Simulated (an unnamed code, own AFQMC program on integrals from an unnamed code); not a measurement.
# The germanium atom (singlet): AFQMC on the coupled-cluster ladder, cc-pVQZ

Aim: compute the germanium atom (singlet) with auxiliary-field quantum Monte Carlo on the same integrals as coupled cluster, and set the energies side by side.

Program: unnamed code, Gaussian basis, and an in-house AFQMC program on its integrals; all values are calculated. Level of theory: cc-pVQZ, frozen cores. These are calculated values, not measurements.

To be run: Full CI; CCSD(T) on RHF; PBE (unrestricted); Full CI; CCSDT(Q) on RHF; CCSD(T) on RHF; CCSD(T) on RHF; r2SCAN (unrestricted); PBE0 (unrestricted); B3LYP (unrestricted); wB97M-V (unrestricted); B2PLYP (unrestricted); Phaseless AFQMC, CISD trial on RHF; Phaseless AFQMC, single-determinant trial on RHF; Free-projection AFQMC, CISD trial on RHF; UHF; CCSD(T) on UHF; Full CI; CCSDT(Q) on UHF; Phaseless AFQMC, CISD trial on UHF; Phaseless AFQMC, single-determinant trial on UHF.

2 further runs of the same task are left out: 2 that didn't finish.

## Step 1: The atom

A free atom, in its lowest state of this spin that the program finds. No spin-orbit coupling is included. The filled d shell of Ge may be among the frozen orbitals whatever the setting's name suggests; the logs give the count.

1 atom, charge 0, spin multiplicity 1.

## Step 2: Full CI

in.yaml reads:

```yaml
crystal:
  periodic: [false, false, false]
  atoms:
    - {symbol: Ge, position_ang: [0.000000, 0.000000, 0.000000]}
basis:
  gaussian: {orbitals: cc-pVQZ}
correlation: {method: fci, electrons: outside_noble_gas}
```

On the command line:

```bash
dft run in.yaml --threads 1 --pin off --events-out ev --progress --plain --max-ram 16896MiB --backend cuda --devices 0, --max-vram 18GiB
```

The program printed, shortened:

```text
Functional definition: HF
  name "HF"
  cite "Fock, Z. Phys. 61, 126 (1930) doi:10.1007/BF01340294"
  parent pbe
[...]
651 factors; integrals over basis functions are off by at most 3.7e-8 eV
[...]
mean field -56471.91046027 eV, -2075.3044313791 hartree, gradient 1.9e-6 eV, S^2 0.000000; 3 other end points of the search recorded, 0 dependent functions left out; unrestricted orbitals would lower it
unrestricted determinant -56473.19908186 eV, -2075.3517873490 hartree, S^2 1.0330
14 core orbitals not correlated: weight in the atoms' cores, before any rotation towards them, 1.000 or more for the frozen orbitals, at most 0.000 for the correlated occupied ones
reference -56471.91046027 eV, -2075.3044313791 hartree; 2, 2 occupied and 52, 52 virtual orbitals, 651 factors
state -56474.63568761 eV, -2075.4045816366 hartree
Total energy: -56474.63568761 eV, -2075.4045816366 hartree
```

It took 4.8 s on 1 × NVIDIA H100 80GB HBM3 with 1 thread of AMD EPYC 7R13 (Zen 3), shared host; peak host memory 1.6 GiB.

From the report: 258,173 determinants, symmetry Ag.

## Step 3: CCSD(T) on RHF

in.yaml reads:

```yaml
crystal:
  periodic: [false, false, false]
  atoms:
    - {symbol: Ge, position_ang: [0.000000, 0.000000, 0.000000]}
basis:
  gaussian: {orbitals: cc-pVQZ}
magnetization: {spin_polarized: false}
correlation: {method: ccsd_t, electrons: outside_noble_gas, hamiltonian_folder: ham}
```

Launched as before.

The program printed, shortened:

```text
Functional definition: HF
  name "HF"
  cite "Fock, Z. Phys. 61, 126 (1930) doi:10.1007/BF01340294"
  parent pbe
[...]
432 factors; integrals over basis functions are off by at most 1.1e-4 eV
[...]
mean field -56471.91046041 eV, -2075.3044313844 hartree, gradient 1.9e-6 eV, S^2 0.000000; 4 other end points of the search recorded, 0 dependent functions left out; unrestricted orbitals would lower it
[...]
reference -56471.91046041 eV, -2075.3044313844 hartree; 2, 2 occupied and 52, 52 virtual orbitals, 432 factors
second order -1.85288501 eV of doubles, -0.00000000 eV of singles
cycle   1  -2.18256534 eV  change   -3.3e-1 eV  update   6.6e-2
[...]
cycle  12  -2.53083613 eV  change   -2.7e-6 eV  update   6.0e-7
perturbative correction -0.11731445 eV, -0.0043112265 hartree
Total energy: -56474.55861099 eV, -2075.4017491232 hartree
```

Wall time 2.4 s (1 × NVIDIA H100 80GB HBM3 with 1 thread of AMD EPYC 7R13 (Zen 3), shared host); peak host memory 1.6 GiB.

From the report: correlation -2.6482 eV; T1 0.016; largest double amplitude 0.29.

This run also writes the integrals to the folder ham.

## Step 4: PBE (unrestricted)

in.yaml reads:

```yaml
crystal:
  periodic: [false, false, false]
  atoms:
    - {symbol: Ge, position_ang: [0.000000, 0.000000, 0.000000]}
basis:
  gaussian: {orbitals: cc-pVQZ}
magnetization: {spin_polarized: true, initial_magnetization: 0}
hamiltonian: {xc: {name: PBE}}
output: {orbitals: {seedname: orbitals}}
```

On the command line:

```bash
dft run in.yaml --threads 1 --pin off --events-out ev --progress --plain --max-ram 5632MiB --backend cpu
```

The program printed, shortened:

```text
Functional definition: PBE
  name "PBE"
  cite "Perdew, Burke & Ernzerhof, Phys. Rev. Lett. 77, 3865 (1996) doi:10.1103/PhysRevLett.77.3865"
  parent pbe
[...]
401 factors; their error is unknown
[...]
mean field -56508.07185061 eV, -2076.6333379632 hartree, gradient 5.4e-5 eV, S^2 1.006092; 7 other end points of the search recorded, 0 dependent functions left out
reference -56508.07187629 eV, -2076.6333389070 hartree; 16, 16 occupied and 52, 52 virtual orbitals, 401 factors
Total energy: -56508.07187629 eV, -2076.6333389070 hartree
```

Run time: 3.3 s. Hardware: 1 thread of AMD EPYC 7R13 (Zen 3), shared host; peak memory 1.6 GiB.

From the report: ⟨S²⟩ of the determinant 1.006 (pure singlet: 0.00). The determinant is far from a pure spin state, so its energy mixes those of several spin states (harmless only where they are near-degenerate, as at dissociation).

## Step 5: Full CI

in.yaml reads:

```yaml
hamiltonian:
  integrals:
    folder: ../ham
correlation: {method: fci}
```

On the command line:

```bash
dft run in.yaml --threads 1 --pin off --events-out ev --progress --plain --max-ram 16896MiB --backend cuda --devices 0, --max-vram 18GiB
```

The program printed:

```text
Functional definition: HF
  name "HF"
  cite "Fock, Z. Phys. 61, 126 (1930) doi:10.1007/BF01340294"
  parent pbe
  exchange = exact_x
  correlation = 0
reference -56471.91046041 eV, -2075.3044313844 hartree; 2, 2 occupied and 52, 52 virtual orbitals, 432 factors
state -56474.63568620 eV, -2075.4045815850 hartree
Total energy: -56474.63568620 eV, -2075.4045815850 hartree
```

Wall time 5.5 s (1 × NVIDIA H100 80GB HBM3 with 1 thread of AMD EPYC 7R13 (Zen 3), shared host); peak host memory 1.6 GiB.

From the report: 258,173 determinants.

## Step 6: CCSDT(Q) on RHF

in.yaml reads:

```yaml
crystal:
  periodic: [false, false, false]
  atoms:
    - {symbol: Ge, position_ang: [0.000000, 0.000000, 0.000000]}
basis:
  gaussian: {orbitals: cc-pVQZ}
magnetization: {spin_polarized: false}
correlation: {method: ccsdt_q, electrons: outside_noble_gas}
```

Launched as before.

The program printed, shortened:

```text
Functional definition: HF
  name "HF"
  cite "Fock, Z. Phys. 61, 126 (1930) doi:10.1007/BF01340294"
  parent pbe
[...]
651 factors; integrals over basis functions are off by at most 3.7e-8 eV
[...]
mean field -56471.91046027 eV, -2075.3044313791 hartree, gradient 1.9e-6 eV, S^2 0.000000; 4 other end points of the search recorded, 0 dependent functions left out; unrestricted orbitals would lower it
[...]
reference -56471.91046027 eV, -2075.3044313791 hartree; 2, 2 occupied and 52, 52 virtual orbitals, 651 factors
second order -1.85289680 eV of doubles, -0.00000000 eV of singles
cycle   1  -2.18256357 eV  change   -3.3e-1 eV  update   7.0e-2
[...]
cycle  16  -2.67017259 eV  change   -1.3e-7 eV  update   6.5e-8
perturbative correction -0.03654674 eV, -0.0013430679 hartree
Total energy: -56474.61717960 eV, -2075.4039014798 hartree
```

Wall time 2.8 s (1 × NVIDIA H100 80GB HBM3 with 1 thread of AMD EPYC 7R13 (Zen 3), shared host); peak host memory 1.6 GiB.

From the report: correlation -2.7067 eV; T1 0.017; largest double amplitude 0.39.

## Step 7: CCSD(T) on RHF

in.yaml reads:

```yaml
crystal:
  periodic: [false, false, false]
  atoms:
    - {symbol: Ge, position_ang: [0.000000, 0.000000, 0.000000]}
basis:
  gaussian: {orbitals: def2-TZVPP}
magnetization: {spin_polarized: false}
correlation: {method: ccsd_t, electrons: outside_noble_gas}
```

Same command.

The program printed, shortened:

```text
Functional definition: HF
  name "HF"
  cite "Fock, Z. Phys. 61, 126 (1930) doi:10.1007/BF01340294"
  parent pbe
[...]
319 factors; integrals over basis functions are off by at most 6.7e-5 eV
[...]
mean field -56470.70731879 eV, -2075.2602167454 hartree, gradient 3.2e-6 eV, S^2 0.000000; 4 other end points of the search recorded, 0 dependent functions left out; unrestricted orbitals would lower it
[...]
reference -56470.70731879 eV, -2075.2602167454 hartree; 2, 2 occupied and 32, 32 virtual orbitals, 319 factors
second order -1.71730661 eV of doubles, -0.00000000 eV of singles
cycle   1  -2.08413276 eV  change   -3.7e-1 eV  update   6.8e-2
[...]
cycle  11  -2.45339927 eV  change    3.2e-6 eV  update   7.9e-7
perturbative correction -0.10683334 eV, -0.0039260528 hartree
Total energy: -56473.26755141 eV, -2075.3543035586 hartree
```

It took 1.7 s on 1 × NVIDIA H100 80GB HBM3 with 1 thread of AMD EPYC 7R13 (Zen 3), shared host; peak host memory 1.6 GiB.

From the report: correlation -2.5602 eV; T1 0.012; largest double amplitude 0.32.

## Step 8: CCSD(T) on RHF

Edit in.yaml of step 7 so:

```diff
@@ -5,3 +5,3 @@
 basis:
-  gaussian: {orbitals: def2-TZVPP}
+  gaussian: {orbitals: "def2-QZVPP.json"}
 magnetization: {spin_polarized: false}
```

Same command.

The program printed, shortened:

```text
Functional definition: HF
  name "HF"
  cite "Fock, Z. Phys. 61, 126 (1930) doi:10.1007/BF01340294"
  parent pbe
[...]
613 factors; integrals over basis functions are off by at most 1.1e-4 eV
[...]
mean field -56471.89358439 eV, -2075.3038112019 hartree, gradient 2.4e-6 eV, S^2 0.000000; 4 other end points of the search recorded, 0 dependent functions left out; unrestricted orbitals would lower it
[...]
reference -56471.89358439 eV, -2075.3038112019 hartree; 2, 2 occupied and 73, 73 virtual orbitals, 613 factors
second order -1.85063598 eV of doubles, -0.00000000 eV of singles
cycle   1  -2.17986976 eV  change   -3.3e-1 eV  update   6.6e-2
[...]
cycle  11  -2.52826376 eV  change    3.1e-6 eV  update   6.4e-7
perturbative correction -0.11607234 eV, -0.0042655797 hartree
Total energy: -56474.53792048 eV, -2075.4009887611 hartree
```

It took 1.7 s on 1 × NVIDIA H100 80GB HBM3 with 1 thread of AMD EPYC 7R13 (Zen 3), shared host; peak host memory 1.6 GiB.

From the report: correlation -2.6443 eV; T1 0.016; largest double amplitude 0.29.

## Step 9: r2SCAN (unrestricted)

in.yaml reads:

```yaml
crystal:
  periodic: [false, false, false]
  atoms:
    - {symbol: Ge, position_ang: [0.000000, 0.000000, 0.000000]}
basis:
  gaussian: {orbitals: cc-pVQZ}
magnetization: {spin_polarized: true, initial_magnetization: 0}
hamiltonian: {xc: {name: r2SCAN}}
```

On the command line:

```bash
dft run in.yaml --threads 1 --pin off --events-out ev --progress --plain --max-ram 5632MiB --backend cpu
```

The program printed, shortened:

```text
Functional definition: r2SCAN
  name "r2SCAN"
  cite "Furness, Kaplan, Ning, Perdew & Sun, J. Phys. Chem. Lett. 11, 8208 (2020) doi:10.1021/acs.jpclett.0c02405"
  cite "Furness, Kaplan, Ning, Perdew & Sun, J. Phys. Chem. Lett. 11, 9248 (2020) doi:10.1021/acs.jpclett.0c03077"
  parent r2scan
[...]
401 factors; their error is unknown
[...]
mean field -56516.31413435 eV, -2076.9362363037 hartree, gradient 1.1e-5 eV, S^2 1.014929; 14 other end points of the search recorded, 0 dependent functions left out
reference -56516.31414823 eV, -2076.9362368138 hartree; 16, 16 occupied and 52, 52 virtual orbitals, 401 factors
Total energy: -56516.31414823 eV, -2076.9362368138 hartree
```

It took 11 s on 1 thread of AMD EPYC 7R13 (Zen 3), shared host; peak memory 1.6 GiB.

From the report: ⟨S²⟩ of the determinant 1.015 (pure singlet: 0.00). The determinant is far from a pure spin state, so its energy mixes those of several spin states (harmless only where they are near-degenerate, as at dissociation).

## Step 10: PBE0 (unrestricted)

Edit in.yaml of step 9 so:

```diff
@@ -7,2 +7,3 @@
 magnetization: {spin_polarized: true, initial_magnetization: 0}
-hamiltonian: {xc: {name: r2SCAN}}
+hamiltonian: {xc: {name: PBE0}}
+output: {orbitals: {seedname: orbitals}}
```

The command is unchanged.

The program printed, shortened:

```text
Functional definition: PBE0
  name "PBE0"
  cite "Adamo & Barone, J. Chem. Phys. 110, 6158 (1999) doi:10.1063/1.478522"
  cite "Perdew, Burke & Ernzerhof, Phys. Rev. Lett. 77, 3865 (1996) doi:10.1103/PhysRevLett.77.3865"
  parent pbe
[...]
479 factors; their error is unknown
[...]
mean field -56509.52708182 eV, -2076.6868167237 hartree, gradient 6.7e-5 eV, S^2 1.009886; 5 other end points of the search recorded, 0 dependent functions left out
reference -56509.52710150 eV, -2076.6868174469 hartree; 16, 16 occupied and 52, 52 virtual orbitals, 479 factors
Total energy: -56509.52710150 eV, -2076.6868174469 hartree
```

It took 2.9 s on 1 thread of AMD EPYC 7R13 (Zen 3), shared host; peak memory 1.6 GiB.

From the report: ⟨S²⟩ of the determinant 1.010 (pure singlet: 0.00). The determinant is far from a pure spin state, so its energy mixes those of several spin states (harmless only where they are near-degenerate, as at dissociation).

## Step 11: B3LYP (unrestricted)

Edit in.yaml of step 10 so:

```diff
@@ -7,3 +7,2 @@
 magnetization: {spin_polarized: true, initial_magnetization: 0}
-hamiltonian: {xc: {name: PBE0}}
-output: {orbitals: {seedname: orbitals}}
+hamiltonian: {xc: {name: B3LYP}}
```

Same command.

The program printed, shortened:

```text
Functional definition: B3LYP
  name "B3LYP"
  cite "Stephens, Devlin, Chabalowski & Frisch, J. Phys. Chem. 98, 11623 (1994) doi:10.1021/j100096a001"
  cite "Becke, Phys. Rev. A 38, 3098 (1988) doi:10.1103/PhysRevA.38.3098"
  cite "Lee, Yang & Parr, Phys. Rev. B 37, 785 (1988) doi:10.1103/PhysRevB.37.785"
  cite "Vosko, Wilk & Nusair, Can. J. Phys. 58, 1200 (1980) doi:10.1139/p80-159"
[...]
479 factors; their error is unknown
[...]
mean field -56518.04939470 eV, -2077.0000059453 hartree, gradient 7.3e-5 eV, S^2 1.006355; 6 other end points of the search recorded, 0 dependent functions left out
reference -56518.04953862 eV, -2077.0000112344 hartree; 16, 16 occupied and 52, 52 virtual orbitals, 479 factors
Total energy: -56518.04953862 eV, -2077.0000112344 hartree
```

It took 3.8 s on 1 thread of AMD EPYC 7R13 (Zen 3), shared host; peak memory 1.6 GiB.

From the report: ⟨S²⟩ of the determinant 1.006 (pure singlet: 0.00). The determinant is far from a pure spin state, so its energy mixes those of several spin states (harmless only where they are near-degenerate, as at dissociation).

## Step 12: wB97M-V (unrestricted)

Edit in.yaml of step 11 so:

```diff
@@ -7,2 +7,3 @@
 magnetization: {spin_polarized: true, initial_magnetization: 0}
-hamiltonian: {xc: {name: B3LYP}}
+hamiltonian: {xc: {name: wB97M-V}}
+output: {orbitals: {seedname: orbitals}}
```

Launched as before.

The program printed, shortened:

```text
Functional definition: wB97M-V
  name "wB97M-V"
  cite "Mardirossian & Head-Gordon, J. Chem. Phys. 144, 214110 (2016) doi:10.1063/1.4952647"
  cite "Becke, J. Chem. Phys. 107, 8554 (1997) doi:10.1063/1.475007"
  cite "Vydrov & Van Voorhis, J. Chem. Phys. 133, 244103 (2010) doi:10.1063/1.3521275"
  # Of w^i u^j: cxij and so on, Table III.
[...]
  gx(w, u) = 1 - cx + cx01*u + cx10*w
[...]
      + integral(e_c_pw_mod_opposite_spin*gos(b97_w_opposite, b97_u_opposite)) + vv10(b, c)
471 factors; their error is unknown
82 factors; integrals over basis functions are off by at most 1.7e-4 eV
[...]
mean field -56513.65784087 eV, -2076.8386193187 hartree, gradient 2.3e-5 eV, S^2 1.005998; 6 other end points of the search recorded, 0 dependent functions left out
reference -56513.65786845 eV, -2076.8386203324 hartree; 16, 16 occupied and 52, 52 virtual orbitals, 471 factors
Total energy: -56513.65786845 eV, -2076.8386203324 hartree
```

Wall time 7 s (1 thread of AMD EPYC 7R13 (Zen 3), shared host); peak memory 1.6 GiB.

From the report: ⟨S²⟩ of the determinant 1.006 (pure singlet: 0.00). The determinant is far from a pure spin state, so its energy mixes those of several spin states (harmless only where they are near-degenerate, as at dissociation).

## Step 13: B2PLYP (unrestricted)

in.yaml reads:

```yaml
crystal:
  periodic: [false, false, false]
  atoms:
    - {symbol: Ge, position_ang: [0.000000, 0.000000, 0.000000]}
basis:
  gaussian: {orbitals: cc-pVQZ}
magnetization: {spin_polarized: true, initial_magnetization: 0}
hamiltonian: {xc: {name: B2PLYP}}
correlation: {electrons: outside_noble_gas}
```

Same command.

The program printed, shortened:

```text
Functional definition: B2PLYP
  name "B2PLYP"
  cite "Grimme, J. Chem. Phys. 124, 034108 (2006) doi:10.1063/1.2148954"
  cite "Becke, Phys. Rev. A 38, 3098 (1988) doi:10.1103/PhysRevA.38.3098"
  cite "Lee, Yang & Parr, Phys. Rev. B 37, 785 (1988) doi:10.1103/PhysRevB.37.785"
[...]
432 factors; integrals over basis functions are off by at most 1.1e-4 eV
[...]
mean field -56505.10523226 eV, -2076.5243167497 hartree, gradient 2.0e-6 eV, S^2 1.013559; 4 other end points of the search recorded, 0 dependent functions left out
14 core orbitals not correlated: weight in the atoms' cores, before any rotation towards them, 1.000 or more for the frozen orbitals, at most 0.000 for the correlated occupied ones
reference -56505.10532354 eV, -2076.5243201040 hartree; 2, 2 occupied and 52, 52 virtual orbitals, 432 factors
second order -1.75818090 eV of doubles, -0.00000000 eV of singles
Total energy: -56505.58003238 eV, -2076.5417653323 hartree
```

Run time: 3 s. Hardware: 1 thread of AMD EPYC 7R13 (Zen 3), shared host; peak memory 1.6 GiB.

From the report: ⟨S²⟩ of the determinant 1.014 (pure singlet: 0.00). The determinant is far from a pure spin state, so its energy mixes those of several spin states (harmless only where they are near-degenerate, as at dissociation).

## Step 14: Phaseless AFQMC, CISD trial on RHF

It reads the integrals that the CCSD(T) run on this determinant wrote.

On the command line:

```bash
afqmc ham --method phaseless --trial cisd --walkers 4000 --populations 20 --least-time 60 --time-step 0.005 --steps-per-block 50 --equilibration-blocks 28 --max-blocks 4000 --target-error 0.00012 --factor-cut 1e-05 --seed 1554 --release-times 0.24,0.51,0.99,1.62,2.4 --release-step 0.03 --release-every 3 --taylor-order 6
```

The program printed:

```text
orbitals 54  electrons 2 2  factors 402 of 432
reference energy -2075.30443138 Eh
CCSD correlation -0.09300645 Eh in 11 cycles, weight of the determinant in the CISD state 0.7905
energy of the start -2075.397446 Eh
 block  time / (1/Eh)  mean weight  energy / Eh
     1     0.250  1.0000  -2075.397125
     2     0.500  1.0001  -2075.397302
     3     0.750  0.9999  -2075.397596
     4     1.000  0.9999  -2075.397890
     5     1.250  0.9999  -2075.398144
     6     1.500  0.9999  -2075.398435
     7     1.750  1.0000  -2075.398720
     8     2.000  1.0001  -2075.398900
     9     2.250  1.0001  -2075.399144
    10     2.500  0.9999  -2075.399489
    11     2.750  0.9998  -2075.399440
    12     3.000  0.9999  -2075.399426
    13     3.250  0.9999  -2075.399758
    14     3.500  1.0002  -2075.399769
    15     3.750  1.0001  -2075.399514
    16     4.000  0.9999  -2075.399781
    17     4.250  1.0000  -2075.399922
    18     4.500  1.0000  -2075.399721
    19     4.750  1.0000  -2075.399691
    20     5.000  1.0001  -2075.399831
    21     5.250  1.0001  -2075.399880
    22     5.500  0.9999  -2075.399634
    23     5.750  0.9999  -2075.399737
    24     6.000  1.0000  -2075.400079
    25     6.250  1.0001  -2075.400256
    26     6.500  1.0001  -2075.400551
    27     6.750  0.9999  -2075.400600
    28     7.000  1.0000  -2075.400271
    29     7.250  1.0001  -2075.400034
    30     7.500  1.0002  -2075.400367
    31     7.750  1.0001  -2075.400187
    32     8.000  1.0000  -2075.400217
    33     8.250  1.0001  -2075.400243
    34     8.500  0.9998  -2075.400365
    35     8.750  0.9997  -2075.400346
    36     9.000  0.9999  -2075.400482
    37     9.250  1.0000  -2075.400399
    38     9.500  1.0001  -2075.400522
    39     9.750  1.0000  -2075.400581
    40    10.000  1.0001  -2075.400434
    41    10.250  0.9998  -2075.400600
    42    10.500  1.0001  -2075.400774
    43    10.750  1.0001  -2075.400946
    44    11.000  1.0002  -2075.401144
    45    11.250  1.0001  -2075.401174
    46    11.500  0.9999  -2075.400742
    47    11.750  0.9999  -2075.401195
    48    12.000  1.0000  -2075.401361
    49    12.250  1.0001  -2075.400996
    50    12.500  0.9999  -2075.400990
    51    12.750  1.0001  -2075.401206
    52    13.000  0.9997  -2075.401093
    53    13.250  1.0001  -2075.401683
    54    13.500  1.0000  -2075.401701
    55    13.750  1.0000  -2075.401376
    56    14.000  1.0003  -2075.402085
    57    14.250  1.0002  -2075.402163
    58    14.500  0.9999  -2075.401799
    59    14.750  1.0001  -2075.401746
    60    15.000  0.9998  -2075.401581
    61    15.250  0.9999  -2075.401817
    62    15.500  0.9998  -2075.401470
    63    15.750  0.9998  -2075.401468
    64    16.000  1.0001  -2075.401641
    65    16.250  1.0003  -2075.401582
    66    16.500  0.9996  -2075.402044
    67    16.750  1.0001  -2075.402000
    68    17.000  1.0002  -2075.401525
    69    17.250  1.0002  -2075.401519
    70    17.500  0.9998  -2075.402034
    71    17.750  0.9999  -2075.401614
    72    18.000  1.0000  -2075.401864
    73    18.250  1.0002  -2075.401662
    74    18.500  1.0000  -2075.401970
    75    18.750  1.0000  -2075.401963
    76    19.000  0.9998  -2075.402820
    77    19.250  1.0000  -2075.401736
    78    19.500  0.9999  -2075.401905
error from the spread of 20 populations
released: time / (1/Eh)  energy / Eh  error  mean overlap
  0.24  -2075.401504  0.000107  1.0008
  0.51  -2075.401680  0.000123  0.9990
  0.99  -2075.401914  0.000140  0.9985
  1.62  -2075.401991  0.000132  0.9968
  2.40  -2075.402160  0.000129  0.9941
energy -2075.401263 +/- 0.000100 Eh
```

Hardware: 1 × NVIDIA H100 80GB HBM3 with 2 threads of AMD EPYC 7R13 (Zen 3), shared host.

Energy -56474.5454 ± 0.0027 eV. The run doesn't count as converged. Caveats: constraint bias not in the error; halves of the run differ.

(Continued in part 2 of 2.)
